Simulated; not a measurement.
# RbNi2: a trial structure relaxed

Where does this trial cell of RbNi2 go when cell and atoms are let free?

Program: an electronic-structure code. Level of theory: DFT PBE, scalar-relativistic, plane waves, PAW. These are calculated values, not measurements.

### Step 1. Starting point

It takes space group P6_3/mmc (No. 194, hexagonal). The conventional cell has a = 3.380 Å, b = 3.380 Å, c = 16.946 Å, α = 90.00°, β = 90.00°, γ = 120.00°. Around Rb (site symmetry -6m2) lie 6 Rb at 3.38 Å and 6 Ni at 3.44 Å. Ni (site symmetry 3m) has 9 Ni at 3.38 to 3.42 Å and 3 Rb at 3.44 Å in its first shell of neighbours.

Coordinates:

```
Rb Ni
1.0
     3.37977    0.00000    0.00000
    -1.68989    2.92697    0.00000
     0.00000    0.00000   16.94558
Rb Ni
2 4
Direct
  0.33333 0.66667 0.75000
  0.66667 0.33333 0.25000
  0.66667 0.33333 0.58279
  0.66667 0.33333 0.91721
  0.33333 0.66667 0.08279
  0.33333 0.66667 0.41721
```

A structure generator made this guess: species swapped into a database cell of Li2Mg (P6_3/mmc, No. 194), with Ni on the Li sites and Rb on the Mg sites. Its size is a rough estimate.

### Step 2. A first look at the guess

input.yaml reads:

```yaml
crystal:
  lattice:
    - [3.37977247, 0.0, 0.0]
    - [-1.68988624, 2.92696882, 0.0]
    - [0.0, 0.0, 16.94557734]
  atoms:
    - { symbol: Rb, position: [0.33333333, 0.66666667, 0.75] }
    - { symbol: Rb, position: [0.66666667, 0.33333333, 0.25] }
    - { symbol: Ni, position: [0.66666667, 0.33333333, 0.58279437], spin: 2.0 }
    - { symbol: Ni, position: [0.66666667, 0.33333333, 0.91720563], spin: 2.0 }
    - { symbol: Ni, position: [0.33333333, 0.66666667, 0.08279437], spin: 2.0 }
    - { symbol: Ni, position: [0.33333333, 0.66666667, 0.41720563], spin: 2.0 }
basis:
  ecutwfc: 420
kpoints:
  mp_grid: { grid: [6, 6, 1] }
hamiltonian:
  xc: pbe
scf:
  occupations: { method: gaussian, width: 0.1 }
  lower_state_search: "off"
output:
  forces: true
  stress: true
  eigenvalues: true
  populations: true
magnetization:
  spin_polarized: true
```

Command:

```bash
$ dft run input.yaml --threads 1 --pin off --max-ram 2560MiB --backend cpu --events-out ev --progress --plain --runs-dir out
```

The program printed (excerpt; [...] marks lines left out):

```text
Warning: RAYON_NUM_THREADS=1 ignored (pool sized by the plan → 1); use --threads N
[...]
Pseudopotentials: kind: paw
Pseudopotential: Rb, paw, valence charge 9, recommended cutoff 420 eV (normal), Rb.paw
Pseudopotential: Ni, paw, valence charge 18, recommended cutoff 420 eV (normal), Ni.paw
Functional definition: PBE
[...]
Crystal: 6 atoms, lattice volume = 167.634 Å³
Basis set: ecut = 420 eV, 3273 PW (Γ), exchange–correlation on 48×48×240 points (8 copies of the dense FFT grid, shifted against one another)
Bands: 59, of which v1, the nominal top of the filled ones, is band 45 counted from 1 (44 counted from 0)
Symmetry: 24 space group operations
Space group: P63/mmc (ITA 194), of the structure as read, at distance tolerance 5.5e-5 Å
[...]
  atom   3  Ni    -0.00000000    -0.00000000    -0.71054727
  atom   4  Ni    -0.00000000     0.00000000     0.71054727
  atom   5  Ni     0.00000000     0.00000000    -0.71054727
  atom   6  Ni     0.00000000    -0.00000000     0.71054727
[...]
--- Stress (GPa, compression-positive) ---
       -6.534483      -0.000000       0.000000
       -0.000000      -6.534483       0.000000
        0.000000       0.000000      -5.349103
  P = ⅓ Tr σ = -6.1394 GPa (-61.394 kbar)
--- Band table (eV; the first three rows and the last of 14) ---
[...]
--- Löwdin populations: 6 sites ---
  site symbol       q [e]    m [muB]
     0     Rb      8.5220    -0.0336
     1     Rb      8.5220    -0.0336
     2     Ni     17.9749     0.6447
     3     Ni     17.9749     0.6447
     4     Ni     17.9749     0.6447
     5     Ni     17.9749     0.6447
  spilling = 0.011736 (of n_electrons = 90.000000)
```

It took 24 s on 1 thread of Arm Neoverse N1, shared host; peak memory 0.47 GiB.

By site:

```tsv
atom	moment in the atom's sphere (μB)	Löwdin electrons
Rb1	-0.02	8.52
Rb2	-0.02	8.52
Ni3	0.65	17.97
Ni4	0.65	17.97
Ni5	0.65	17.97
Ni6	0.65	17.97
```

The Löwdin counts miss 1.06 of the 90 electrons, which the atomic orbitals do not span, so they are no charges.

Read-out: pressure -6.1 GPa, largest force 0.71 eV/Å, gap on this mesh none (metal). A cheap, loose relaxation comes first.

[end of part 1 of 4]
